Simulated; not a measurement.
Relaxation of a periodic cell of 17 atoms, Mg$_{8}$InO$_{8}$ (host MgO, host structure Fm-3m, interstitial In), to a largest force component of 0.03 eV/Å in at most 60 steps.

The calculation used an electronic-structure code, DFT PBEsol, scalar-relativistic, plane waves, PAW. Settings: PAW set soft_1, cutoff 420 eV, k mesh 3x3x3, gaussian smearing 0.02 eV, spin collinear.

```xyz
17
Lattice="0.0000 4.0290 4.0290 4.0290 0.0000 4.0290 4.0290 4.0290 0.0000" Properties=species:S:1:pos:R:3
Mg 0.000 0.000 0.000
O 2.014 2.014 2.014
Mg 2.014 2.014 0.000
O 4.029 4.029 2.014
Mg 2.014 0.000 2.014
O 4.029 2.014 4.029
Mg 4.029 2.014 2.014
O 6.043 4.029 4.029
Mg 0.000 2.014 2.014
O 2.014 4.029 4.029
Mg 2.014 4.029 2.014
O 4.029 6.043 4.029
Mg 2.014 2.014 4.029
O 4.029 4.029 6.043
Mg 4.029 4.029 4.029
O 6.043 6.043 6.043
In 4.957 5.060 7.004
```

Where does it end, and by what steps?

It converged. Limits of this set-up: coarse k mesh, PAW files made for another functional, a small cell, in which the defect meets its images. After 8 steps the energy has fallen by 22.056 eV; Mg7 moved furthest, 0.36 Å. The start is strongly strained (largest force component 17 eV/Å).

```tsv
step	energy less start (eV)	largest force component (eV/Å)	accepted
0	0.0000	17.369	yes
1	-16.2766	7.058	yes
2	-21.7353	0.660	yes
3	-21.8609	0.383	yes
4	-21.9136	0.091	yes
5	-22.0351	0.255	yes
6	-22.0319	0.321	no
7	-22.0549	0.070	yes
8	-22.0564	0.009	yes
```

```xyz
17
Lattice="0.0000 4.0290 4.0290 4.0290 0.0000 4.0290 4.0290 4.0290 0.0000" Properties=species:S:1:pos:R:3
Mg -0.212 -0.206 0.204
O 1.931 1.937 2.090
Mg 2.217 2.223 0.205
O 4.103 4.109 2.090
Mg 1.998 0.013 2.023
O 3.880 2.160 4.170
Mg 3.817 2.224 1.804
O 5.960 4.109 3.948
Mg 0.007 2.005 2.023
O 2.154 3.886 4.170
Mg 2.217 3.823 1.804
O 4.103 5.966 3.948
Mg 1.998 2.004 4.015
O 3.880 3.887 5.897
Mg 4.036 4.042 4.015
O 6.183 6.189 5.896
In 5.032 5.038 7.048
```

Whether the end is a true minimum wasn't checked by a vibrational analysis.

The run took 4 min on 4 threads of Arm Neoverse V1 (shared host), peak memory 1.3 GiB.
